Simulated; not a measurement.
**C: lattice vibrations and screening**

The task, for C: relax the cell, relax to small forces and stress, get the zone-centre modes and read the electric field gradients at the nuclei.

Computed with an electronic-structure code (DFT PBE+D3(BJ), scalar-relativistic, plane waves, PAW, unless a step's input says otherwise).

### 1 The starting structure

It takes space group R-3m (No. 166, trigonal). The conventional cell has a = 2.466 Å, b = 2.466 Å, c = 24.848 Å, α = 90.00°, β = 90.00°, γ = 120.00°. C (site symmetry 3m) is surrounded by 3 C at 1.42 Å.

Coordinates:

```
C
1.0
     1.23319    0.71198    8.28262
    -1.23319    0.71198    8.28262
     0.00000   -1.42396    8.28262
C
4
Direct
  0.91283 0.91283 0.91283
  0.24615 0.24615 0.24615
  0.75385 0.75385 0.75385
  0.08717 0.08717 0.08717
```

Source of the structure: the Materials Project (structure only).

### 2 Quick check of gap, pressure and forces

File input.yaml:

```yaml
crystal:
  lattice:
    - [1.2331880975, 0.7119814801, 8.2826151019]
    - [-1.2331880975, 0.7119814801, 8.2826151019]
    - [0.0, -1.4239629602, 8.2826151019]
  atoms:
    - { symbol: C, position: [0.91282692, 0.91282692, 0.91282692] }
    - { symbol: C, position: [0.24614994, 0.24614994, 0.24614994] }
    - { symbol: C, position: [0.75385006, 0.75385006, 0.75385006] }
    - { symbol: C, position: [0.08717308, 0.08717308, 0.08717308] }
basis:
  ecutwfc: 420
kpoints:
  mp_grid: { grid: [9, 9, 9] }
hamiltonian:
  xc: pbe
  dispersion: d3bj
scf:
  occupations: { method: gaussian, width: 0.1 }
output:
  forces: true
  stress: true
  eigenvalues: true
```

Launch:

```console
> dft run input.yaml --threads 1 --pin off --max-ram 2560MiB --backend cpu --events-out ev --progress --plain --runs-dir out
```

What it wrote, shortened:

```text
Warning: RAYON_NUM_THREADS=1 ignored (pool sized by the plan → 1); use --threads N
[...]
Pseudopotentials: kind: paw
Pseudopotential: C, paw, valence charge 4, recommended cutoff 420 eV (normal), C.paw
Functional definition: PBE
[...]
Crystal: 4 atoms, lattice volume = 43.633 Å³
Basis set: ecut = 420 eV, 819 PW (Γ), FFT grids on a1−a3, a2−a3, a3, exchange–correlation on 36×36×120 points (8 copies of the dense FFT grid, shifted against one another)
Bands: 12, of which v1, the nominal top of the filled ones, is band 8 counted from 1 (7 counted from 0)
Symmetry: 12 space group operations
Space group: R-3m (ITA 166), of the structure as read, at distance tolerance 3.5e-5 Å
k-points: 85 of 729
[...]
SCF converged after 6 iterations
Free energy (F): -1004.241155 eV
[...]
E sigma→0 (E₀):  -1004.240395 eV
Entropy (-TS):   -0.001521 eV (-0.380 meV/atom)
Fermi energy:    4.863602 eV
[...]
--- Forces (eV/Å), atoms counted from 1 ---
  atom   1  C      0.00000000    -0.00000000    -0.00903365
  atom   2  C      0.00000000     0.00000000    -0.00266612
  atom   3  C      0.00000000    -0.00000000     0.00266612
  atom   4  C      0.00000000     0.00000000     0.00903365
[...]
--- Stress (GPa, compression-positive) ---
       -0.206416      -0.000000       0.000000
       -0.000000      -0.206416       0.000000
        0.000000       0.000000      -1.756352
  P = ⅓ Tr σ = -0.7231 GPa (-7.231 kbar)
--- Band table (eV; the first three rows and the last of 85) ---
  k-point 0: bands = ["-14.6789", "-14.6261", "-3.0489", "-2.4388", "1.8171", "1.8171", "1.8206", "1.8206", "8.0340", "11.6761", "13.1841", "13.1841"]
[...]
```

It took 4.5 s on 1 thread of Arm Neoverse N1, shared host; peak memory 0.3 GiB.

Read-out: pressure -0.7 GPa, largest force 0.01 eV/Å, gap on this mesh 0.18 eV. The gap decides the next run's mesh: 18×18×18 points and a smearing of 0.01 eV.

### 3 Full relaxation

input.yaml, as its differences from that of step 2:

```diff
@@ -13,3 +13,3 @@
 kpoints:
-  mp_grid: { grid: [9, 9, 9] }
+  mp_grid: { grid: [18, 18, 18] }
 hamiltonian:
@@ -18,3 +18,3 @@
 scf:
-  occupations: { method: gaussian, width: 0.1 }
+  occupations: { method: gaussian, width: 0.01 }
 output:
@@ -23 +23,10 @@
   eigenvalues: true
+  write_density: true
+  write_potential: true
+  elf: true
+  volumetric_format: npy
+relax:
+  adjacent_minimum: "off"
+  f_tol: 0.005
+  max_steps: 80
+  cell: { stress_tol: 0.05 }
```

Launch:

```console
> dft run input.yaml --threads 1 --pin off --max-ram 2560MiB --backend cpu --events-out ev --progress --plain --runs-dir out
```

What it wrote:

```text
Warning: RAYON_NUM_THREADS=1 ignored (pool sized by the plan → 1); use --threads N
basis.fft_grid_basis auto: the FFT boxes are laid along the combinations [[1, -1, 0], [0, 1, 0], [0, -1, 1]] of the cell's own vectors, 2.466, 8.404 and 2.466 Å long. The dense box has 18×60×18 points. Along the cell's own vectors, as sized, it would have 60×60×60, 11.11 times as many. Of the 12 symmetry operations that the crystal satisfies within crystal.symmetry.tolerance (time reversal apart; of a slab, those that keep its plane) the dense box along the cell's own vectors carries 12, and the one as laid loses 8 of those. basis.fft_grid_basis: typed keeps the cell's own vectors: state it where this run's energies or levels are differenced outside the engine with another run's, or held beside a run that keeps those vectors. Those combinations have planes normal to reciprocal vector 3, as the cell's own vectors have. Each planar average written beside output.write_density, output.write_potential has a row for each plane of the box: 18. The volumetric files lie along those combinations, not along the cell's own vectors: a cube or XSF file states them, and fields.json those of NumPy files.
Engine: dft, aarch64-unknown-linux-gnu
Pseudopotentials: kind: paw
Pseudopotential: C, paw, valence charge 4, recommended cutoff 420 eV (normal), C.paw
Functional definition: PBE
  parameter kappa = 0.804
  parameter beta = 0.06672455060314922
  exchange = pbe_x(kappa = kappa, mu = beta*pi^2/3)
  correlation = pbe_c(beta = beta)
Crystal: 4 atoms, lattice volume = 43.633 Å³
Basis set: ecut = 420 eV, 819 PW (Γ), FFT grids on a1−a2, a2, −a2+a3, exchange–correlation on 36×120×36 points (8 copies of the dense FFT grid, shifted against one another)
Bands: 12, of which v1, the nominal top of the filled ones, is band 8 counted from 1 (7 counted from 0)
Symmetry: 12 space group operations
Space group: R-3m (ITA 166), of the structure as read, at distance tolerance 3.5e-5 Å
k-points: 580 of 5832
Non-local potential: C, projectors of the file, l = 0: 2, l = 1: 2, l = 2: 1
PAW form: soft (Blöchl's): semilocal exchange-correlation on the pseudo side does not see the compensation charge
PAW one-centre angular grid: C, 110 points (default); XC on 64 Gauss nodes
Initial density: superposition of atomic densities (neutral atoms: chi_scale 0, normalization atom), corrected by the library's trained network
Initial wavefunctions: pseudopotential atomic-orbital guess
Functional: x = pbe(κ = 0.804, μ = 0.2195149727645171), c = pbe(β = 0.06672455060314922)
SCF iter   1: F=—  HF=-1004.263447 eV  |F-HF|=—  |Δ(HF+E_count)|=         —  Δρ=3.93e-3  dr2=8.30e-3  ethr=1.77e-3  ⟨swp⟩=6.1  Hψ=41733  notcnv=0
preconditioner: auto → none  [insulator: Δε(μ)=0.179 eV  Ē_g=15.398 eV  σ=0.010 eV  W_gap=1.00  n_scr=6 (ndim 8)  ℏωp=22.5 eV  f_vac=0.206  D(μ)=0.00/eV (n_scr^D=0)  ε∞_Penn≈3.1]
SCF iter   2: F=—  HF=-1004.261736 eV  |F-HF|=—  |Δ(HF+E_count)|=   1.71e-3  Δρ=1.62e-3  dr2=7.61e-4  ethr=5.19e-5  ⟨swp⟩=2.8  Hψ=18056  notcnv=0
SCF iter   3: F=—  HF=-1004.262018 eV  |F-HF|=—  |Δ(HF+E_count)|=   2.82e-4  Δρ=4.37e-4  dr2=5.96e-5  ethr=4.76e-6  ⟨swp⟩=2.7  Hψ=13989  notcnv=0  defer=1
SCF iter   4: F=—  HF=-1004.262036 eV  |F-HF|=—  |Δ(HF+E_count)|=   1.84e-5  Δρ=1.88e-4  dr2=2.99e-5  ethr=3.72e-7  ⟨swp⟩=2.5  Hψ=12588  notcnv=0
SCF iter   5: F=—  HF=-1004.262037 eV  |F-HF|=—  |Δ(HF+E_count)|=   3.52e-7  Δρ=2.81e-5  dr2=1.28e-7  ethr=1.87e-7  ⟨swp⟩=2.1  Hψ=10797  notcnv=0
SCF iter   6: F=-1004.262037 eV  HF=-1004.262037 eV  |F-HF|=2.58e-9  |Δ(HF+E_count)|=   4.30e-7  Δρ=5.14e-6  dr2=7.23e-9  ethr=6.25e-10  ⟨swp⟩=10.5  Hψ=52151  notcnv=0
SCF 1 converged in 6 iterations: F = -1004.262037 eV  dr2 = 7.23e-9
relax step   1: F+E_penalty+E_count = -1004.26203720 eV  Δ(F+E_penalty+E_count) = +0.000e0 eV  max|allowed force component| = 3.918e-3 eV/Å  Δτ_max = 0.0000 Å  P = -0.759 GPa  Ω = 43.633 Å³  (6 SCF iters, dr2 threshold 1.00e-7 eV, accepted)
Crystal: 4 atoms, lattice volume = 42.123 Å³
Basis set: ecut = 420 eV, 801 PW (Γ), FFT grids on a1−a2, a2, −a2+a3, exchange–correlation on 36×120×36 points (8 copies of the dense FFT grid, shifted against one another)
Initial density: handed on by an earlier stage of this run
Initial wavefunctions: those handed on with the density
iter 1 solved again at ethr=6.80e-5 eV; its pass at ethr=3.10e-3 eV (dr2=1.09e-2 eV) is discarded
SCF iter   1: F=—  HF=-1004.284511 eV  |F-HF|=—  |Δ(HF+E_count)|=         —  Δρ=4.37e-3  dr2=1.24e-2  ethr=6.80e-5  ⟨swp⟩=1.6  Hψ=61934  notcnv=0
preconditioner: auto → none  [insulator: Δε(μ)=0.227 eV  Ē_g=15.468 eV  σ=0.010 eV  W_gap=1.00  n_scr=4 (ndim 8)  ℏωp=22.9 eV  f_vac=0.172  D(μ)=0.00/eV (n_scr^D=0)  ε∞_Penn≈3.2]
SCF iter   2: F=—  HF=-1004.280054 eV  |F-HF|=—  |Δ(HF+E_count)|=   4.46e-3  Δρ=1.45e-3  dr2=9.17e-4  ethr=6.80e-5  ⟨swp⟩=2.8  Hψ=13512  notcnv=0
SCF iter   3: F=—  HF=-1004.279965 eV  |F-HF|=—  |Δ(HF+E_count)|=   8.89e-5  Δρ=4.35e-4  dr2=4.20e-5  ethr=5.73e-6  ⟨swp⟩=2.9  Hψ=13768  notcnv=0
SCF iter   4: F=—  HF=-1004.279991 eV  |F-HF|=—  |Δ(HF+E_count)|=   2.53e-5  Δρ=1.57e-4  dr2=3.96e-5  ethr=2.63e-7  ⟨swp⟩=2.5  Hψ=12841  notcnv=0
SCF iter   5: F=-1004.279981 eV  HF=-1004.279981 eV  |F-HF|=4.47e-8  |Δ(HF+E_count)|=   9.38e-6  Δρ=1.38e-5  dr2=3.13e-8  ethr=2.50e-9  ⟨swp⟩=9.8  Hψ=59762  notcnv=0
SCF 2 converged in 5 iterations: F = -1004.279981 eV  dr2 = 3.13e-8
relax step   2: F+E_penalty+E_count = -1004.27998126 eV  Δ(F+E_penalty+E_count) = -1.794e-2 eV  max|allowed force component| = 7.299e-3 eV/Å  Δτ_max = 0.0004 Å  P = -0.482 GPa  Ω = 42.123 Å³  energy of the carried Pulay correction = +4.720e-3 eV  (5 SCF iters, dr2 threshold 4.00e-7 eV, accepted)
Crystal: 4 atoms, lattice volume = 39.997 Å³
Basis set: ecut = 420 eV, 757 PW (Γ), FFT grids on a1−a2, a2, −a2+a3, exchange–correlation on 36×120×36 points (8 copies of the dense FFT grid, shifted against one another)
iter 1 solved again at ethr=2.84e-4 eV; its pass at ethr=3.10e-3 eV (dr2=4.55e-2 eV) is discarded
SCF iter   1: F=—  HF=-1004.317989 eV  |F-HF|=—  |Δ(HF+E_count)|=         —  Δρ=1.06e-2  dr2=4.65e-2  ethr=2.84e-4  ⟨swp⟩=1.1  Hψ=62189  notcnv=0
preconditioner: auto → none  [insulator: Δε(μ)=0.274 eV  Ē_g=15.569 eV  σ=0.010 eV  W_gap=1.00  n_scr=4 (ndim 8)  ℏωp=23.5 eV  f_vac=0.106  D(μ)=0.00/eV (n_scr^D=0)  ε∞_Penn≈3.3]
SCF iter   2: F=—  HF=-1004.304292 eV  |F-HF|=—  |Δ(HF+E_count)|=   1.37e-2  Δρ=3.60e-3  dr2=7.57e-3  ethr=2.84e-4  ⟨swp⟩=2.8  Hψ=13383  notcnv=0
SCF iter   3: F=—  HF=-1004.303052 eV  |F-HF|=—  |Δ(HF+E_count)|=   1.24e-3  Δρ=2.05e-3  dr2=1.90e-3  ethr=4.73e-5  ⟨swp⟩=2.7  Hψ=12745  notcnv=0
SCF iter   4: F=—  HF=-1004.302694 eV  |F-HF|=—  |Δ(HF+E_count)|=   3.57e-4  Δρ=6.65e-4  dr2=5.32e-5  ethr=1.19e-5  ⟨swp⟩=2.3  Hψ=12097  notcnv=0  defer=1
SCF iter   5: F=—  HF=-1004.302737 eV  |F-HF|=—  |Δ(HF+E_count)|=   4.27e-5  Δρ=5.10e-5  dr2=4.63e-7  ethr=3.32e-7  ⟨swp⟩=2.5  Hψ=11872  notcnv=0
SCF iter   6: F=-1004.302737 eV  HF=-1004.302737 eV  |F-HF|=1.78e-9  |Δ(HF+E_count)|=   4.55e-7  Δρ=5.18e-6  dr2=7.16e-9  ethr=2.50e-9  ⟨swp⟩=10.4  Hψ=53384  notcnv=0
SCF 3 converged in 6 iterations: F = -1004.302737 eV  dr2 = 7.16e-9
relax step   3: F+E_penalty+E_count = -1004.30273746 eV  Δ(F+E_penalty+E_count) = -2.276e-2 eV  max|allowed force component| = 1.964e-2 eV/Å  Δτ_max = 0.0257 Å  P = -0.266 GPa  Ω = 39.997 Å³  energy of the carried Pulay correction = +1.160e-2 eV  (6 SCF iters, dr2 threshold 4.00e-7 eV, accepted)
[... from here on, the SCF cycles and remarks between the steps are left out ...]
relax step   4: F+E_penalty+E_count = -1004.32351431 eV  Δ(F+E_penalty+E_count) = -2.078e-2 eV  max|allowed force component| = 2.256e-2 eV/Å  Δτ_max = 0.0661 Å  P = -0.093 GPa  Ω = 37.895 Å³  energy of the carried Pulay correction = +1.870e-2 eV  (7 SCF iters, dr2 threshold 4.00e-7 eV, accepted)
relax step   5: F+E_penalty+E_count = -1004.32414668 eV  Δ(F+E_penalty+E_count) = -6.324e-4 eV  max|allowed force component| = 5.261e-2 eV/Å  Δτ_max = 0.1249 Å  P = +0.564 GPa  Ω = 35.771 Å³  energy of the carried Pulay correction = +2.619e-2 eV  (7 SCF iters, dr2 threshold 3.50e-7 eV, rejected (line search))
relax step   6: F+E_penalty+E_count = -1004.32876214 eV  Δ(F+E_penalty+E_count) = -5.248e-3 eV  max|allowed force component| = 3.405e-3 eV/Å  Δτ_max = 0.0502 Å  P = -0.025 GPa  Ω = 37.249 Å³  energy of the carried Pulay correction = +2.095e-2 eV  (9 SCF iters, accepted)
relax step   7: F+E_penalty+E_count = -1004.32919713 eV  Δ(F+E_penalty+E_count) = -4.350e-4 eV  max|allowed force component| = 7.019e-4 eV/Å  Δτ_max = 0.0066 Å  P = -0.003 GPa  Ω = 37.146 Å³  energy of the carried Pulay correction = +2.131e-2 eV  (6 SCF iters, dr2 threshold 1.57e-8 eV, accepted)
relax step   8: F+E_penalty+E_count = -1004.32208944 eV  Δ(F+E_penalty+E_count) = +7.108e-3 eV  max|allowed force component| = 8.045e-4 eV/Å  Δτ_max = 0.0000 Å  P = -0.317 GPa  Ω = 37.146 Å³  stress off target by 5.21e-1 GPa  SCF on the basis re-selected at this cell (its energy is not comparable with the rows above)  (6 SCF iters)
relax step   9: F+E_penalty+E_count = -1004.32532803 eV  Δ(F+E_penalty+E_count) = -3.239e-3 eV  max|allowed force component| = 1.230e-2 eV/Å  Δτ_max = 0.0142 Å  P = +1.508 GPa  Ω = 36.069 Å³  energy of the carried Pulay correction = +3.859e-3 eV  (6 SCF iters, dr2 threshold 4.00e-7 eV, rejected (line search))
relax step  10: F+E_penalty+E_count = -1004.32475641 eV  Δ(F+E_penalty+E_count) = -2.667e-3 eV  max|allowed force component| = 1.630e-4 eV/Å  Δτ_max = 0.0013 Å  P = -0.036 GPa  Ω = 36.659 Å³  energy of the carried Pulay correction = +1.792e-3 eV  (8 SCF iters, accepted)
relax step  11: F+E_penalty+E_count = -1004.32496605 eV  Δ(F+E_penalty+E_count) = -2.096e-4 eV  max|allowed force component| = 2.144e-4 eV/Å  Δτ_max = 0.0002 Å  P = -0.002 GPa  Ω = 36.605 Å³  energy of the carried Pulay correction = +1.991e-3 eV  (5 SCF iters, dr2 threshold 9.39e-9 eV, accepted)
relax step  12: F+E_penalty+E_count = -1004.32315646 eV  Δ(F+E_penalty+E_count) = +1.810e-3 eV  max|allowed force component| = 1.327e-4 eV/Å  Δτ_max = 0.0000 Å  P = -0.059 GPa  Ω = 36.605 Å³  stress off target by 1.30e-1 GPa  SCF on the basis re-selected at this cell (its energy is not comparable with the rows above)  (6 SCF iters)
relax step  13: F+E_penalty+E_count = -1004.32368259 eV  Δ(F+E_penalty+E_count) = -5.261e-4 eV  max|allowed force component| = 1.407e-4 eV/Å  Δτ_max = 0.0000 Å  P = -0.006 GPa  Ω = 36.477 Å³  energy of the carried Pulay correction = +4.771e-4 eV  (5 SCF iters, dr2 threshold 4.25e-8 eV, accepted)
iter 1 solved again at ethr=1.40e-7 eV; its pass at ethr=3.10e-3 eV (dr2=2.23e-5 eV) is discarded
SCF iter   1: F=—  HF=-1004.323263 eV  |F-HF|=—  |Δ(HF+E_count)|=         —  Δρ=2.38e-5  dr2=3.08e-8  ethr=1.40e-7  ⟨swp⟩=3.9  Hψ=61402  notcnv=0
preconditioner: auto → none  [insulator: Δε(μ)=0.247 eV  Ē_g=15.670 eV  σ=0.010 eV  W_gap=1.00  n_scr=4 (ndim 8)  ℏωp=24.6 eV  f_vac=0.030  D(μ)=0.00/eV (n_scr^D=0)  ε∞_Penn≈3.5]
SCF iter   2: F=—  HF=-1004.323229 eV  |F-HF|=—  |Δ(HF+E_count)|=   3.39e-5  Δρ=1.24e-5  dr2=9.19e-9  ethr=1.92e-10  ⟨swp⟩=3.0  Hψ=13472  notcnv=0
SCF iter   3: F=—  HF=-1004.323229 eV  |F-HF|=—  |Δ(HF+E_count)|=   4.51e-8  Δρ=4.03e-6  dr2=5.24e-9  ethr=5.74e-11  ⟨swp⟩=2.0  Hψ=11600  notcnv=0
SCF iter   4: F=—  HF=-1004.323229 eV  |F-HF|=—  |Δ(HF+E_count)|=   3.14e-9  Δρ=7.34e-7  dr2=7.27e-11  ethr=3.27e-11  ⟨swp⟩=2.1  Hψ=9672  notcnv=0
SCF iter   5: F=-1004.323229 eV  HF=-1004.323229 eV  |F-HF|=1.05e-11  |Δ(HF+E_count)|=  9.55e-11  Δρ=2.48e-7  dr2=8.85e-12  ethr=1.00e-12  ⟨swp⟩=6.2  Hψ=31506  notcnv=0
SCF 14 converged in 5 iterations: F = -1004.323229 eV  dr2 = 8.85e-12
relax step  14: F+E_penalty+E_count = -1004.32322929 eV  Δ(F+E_penalty+E_count) = +4.533e-4 eV  max|allowed force component| = 1.469e-4 eV/Å  Δτ_max = 0.0000 Å  P = -0.014 GPa  Ω = 36.477 Å³  stress off target by 2.33e-2 GPa  SCF on the basis re-selected at this cell (its energy is not comparable with the rows above)  (5 SCF iters)
basis re-selected at this cell: Δ(F+E_penalty+E_count) = +4.533e-4 eV, ΔP = -0.008 GPa vs the last step (what re-selecting the basis moved, of the pressure what is left beyond the Pulay correction that the steps carried, after the strain that the cell walked since its last selection, with what the two solves' SCF thresholds leave and, on support functions, any second-order correction that the steps lacked; it is no measure of the basis error at this ecutwfc). This SCF's stress stands 2.33e-2 GPa from its target on what of the cell is left free (relax.cell.stress_tol is 5.00e-2 GPa) and its largest allowed force component is 1.47e-4 eV/Å (relax.f_tol is 5.00e-3 eV/Å): within both
SCF converged after 5 iterations
Free energy (F): -1004.323229 eV
Harris-Foulkes:  -1004.323229 eV  (|F-HF|=1.05e-11)
Internal energy: -1004.323229 eV  (E = F + TS)
E sigma→0 (E₀):  -1004.323229 eV
Fermi energy:    6.631415 eV
--- Per-component energies (eV) ---
  E_band       = -39.969034
  E_kinetic    = 363.776154
  E_local      = -648.805068  (includes V_loc(G=0)·N_el)
  E_nonlocal   = 109.225381
  E_hartree    = 200.427295
  E_xc         = -192.057036
  E_vxc        = -237.795204  (∫ρ·V_xc dr)
  E_paw        = -397.384911  (= ΣΔE_a)
  E_vpaw       = -27.224914  (= ΣTr[D̂ρ^β])
  E_aug_tail   = 0.000031  (compensation charges beyond the density's cutoff)
  E_ewald      = -438.903318
  E_disp       = -0.601757  (pairwise vdW)
  E_smearing   = -0.000000  (= −TS)
  E_closure    = 0.000000  (closes the sum)
  Σ components = -1004.323229   (vs F -1004.323229, Δ=0.00e0)
--- Forces (eV/Å), atoms counted from 1 ---
  atom   1  C     -0.00000000    -0.00000000    -0.00014692
  atom   2  C      0.00000000     0.00000000     0.00012938
  atom   3  C     -0.00000000    -0.00000000    -0.00012938
  atom   4  C      0.00000000     0.00000000     0.00014692
  max |Σ_I F_I| component: 2.71e-20 eV/Å
--- Stress (GPa, compression-positive) ---
       -0.009670      -0.000000       0.000000
       -0.000000      -0.009670       0.000000
        0.000000       0.000000      -0.023274
  P = ⅓ Tr σ = -0.0142 GPa (-0.142 kbar)
--- Band table (eV; the first three rows and the last of 580) ---
  k-point 0: bands = ["-12.9954", "-12.7579", "-1.7648", "-0.0873", "3.6149", "3.6149", "3.6163", "3.6163", "10.6681", "14.9901", "14.9901", "14.9986"]
  k-point 1: bands = ["-12.9217", "-12.6857", "-1.6743", "-0.0045", "3.3132", "3.3216", "3.4561", "3.4616", "10.7619", "15.0307", "15.0339", "15.3039"]
  k-point 2: bands = ["-12.7011", "-12.4695", "-1.4037", "0.2431", "2.4890", "2.5077", "3.0375", "3.0470", "11.0436", "15.0609", "15.0811", "16.1898"]
  k-point 579: bands = ["-12.9038", "-12.8557", "-1.1093", "-0.8930", "3.6074", "3.6074", "3.6247", "3.6247", "12.8386", "13.3092", "14.9672", "14.9672"]
--- Relaxed structure (11 steps of the walk, 9 accepted, 3 SCFs on fresh bases) ---
  F+E_penalty+E_count = -1004.32322929 eV   max|allowed force component| = 1.469e-4 eV/Å   (the final SCF, on the basis selected at the relaxed cell)
  cell:  # Å, volume = 36.4771 Å³
    - [1.2324308152722687, 0.7115442629550321, 6.9327422814071635]
    - [-1.2324308152722687, 0.7115442629550321, 6.9327422814071635]
    - [-4.013723634364437e-33, -1.4230885259100667, 6.9327422814071635]
  atoms:
    - { symbol: C, position: [0.9188290041528343, 0.9188290041528343, 0.9188290041528342] }
    - { symbol: C, position: [0.2521423955631973, 0.2521423955631973, 0.2521423955631973] }
    - { symbol: C, position: [0.7478576044368026, 0.7478576044368026, 0.7478576044368026] }
    - { symbol: C, position: [0.08117099584716587, 0.08117099584716587, 0.08117099584716585] }
```

Run time: 9.9 min. Hardware: 1 thread of Arm Neoverse N1, shared host; peak memory 0.57 GiB.

Relaxation path:

```csv
step,energy from step 1 (eV/cell),largest force component (eV/Å),pressure (GPa),volume (Å³)
1,0.0000,0.0039,-0.76,43.63
2,-0.0179,0.0073,-0.48,42.12
3,-0.0407,0.0196,-0.27,40.00
4,-0.0615,0.0226,-0.09,37.89
5,-0.0621,0.0526,0.56,35.77
6,-0.0667,0.0034,-0.03,37.25
7,-0.0672,0.0007,0.00,37.15
8,-0.0601,0.0008,-0.32,37.15
9,-0.0633,0.0123,1.51,36.07
10,-0.0627,0.0002,-0.04,36.66
11,-0.0629,0.0002,0.00,36.60
12,-0.0611,0.0001,-0.06,36.60
13,-0.0616,0.0001,-0.01,36.48
14,-0.0612,0.0001,-0.01,36.48
```

Step 1 is the start. Steps 8, 12, 14 each repeat the geometry before them on a plane-wave basis chosen anew, so the energy can jump there without any move. Steps 5, 9 were tried and not accepted. The walk judges its steps with a correction for the finite basis (Pulay term) that this column leaves out, so accepted steps can climb here and lower ones be refused.

Lengths and angles in the start's conventional setting:

|  | before | after | change |
| --- | --- | --- | --- |
| a (Å) | 2.466 | 2.465 | -0.1 % |
| b (Å) | 2.466 | 2.465 | -0.1 % |
| c (Å) | 24.848 | 20.798 | -16.3 % |
| volume (Å³/atom) | 10.91 | 9.12 | -16.4 % |
| shortest distance (Å) | 1.424 | 1.423 | -0.1 % |
| space group (0.01 Å) | R-3m | R-3m | same |

The run keeps the 12 symmetry operations of the start, so it could not have lowered the symmetry.

The maps below are laid out on this run's own conventional cell (a, b, c = 2.465, 2.465, 20.798 Å).

Density in a lattice plane of the grid's cell (edges 2.46 and 20.80 Å, at 0.333 of the third edge), which holds C.

Ten even steps from '0' (0.02 e/Å³) to '9' (2.01 e/Å³):
```
232000
363101
000000
000000
595101
000000
000000
434777
111232
000000
111232
434777
000000
000111
545989
000000
000000
323666
212333
000000
```
Columns run along the first of these edges and rows up along the second, over one cell in 6 and 20 even steps from the bottom left corner. Atoms in the plane (fractional): C at (0.67, 0.25), C at (0.67, 0.59), C at (0.67, 0.08), C at (0.67, 0.41).

ELF in the same plane.

Ten even steps from '0' (0.00) to '9' (0.94):
```
686101
797101
010000
353000
898202
353000
000121
858727
646767
000000
646767
858727
000111
323555
858606
323454
000111
757737
646767
000000
```
Columns run along the first of these edges and rows up along the second, over one cell in 6 and 20 even steps from the bottom left corner. Atoms in the plane (fractional): C at (0.67, 0.25), C at (0.67, 0.59), C at (0.67, 0.08), C at (0.67, 0.41).

Both are smooth fields of the valence electrons: close to the nuclei they are not physical.

Outside the cores ELF peaks at 0.94 on the C–C line, 0.7 Å from C.

[end of part 1 of 4]
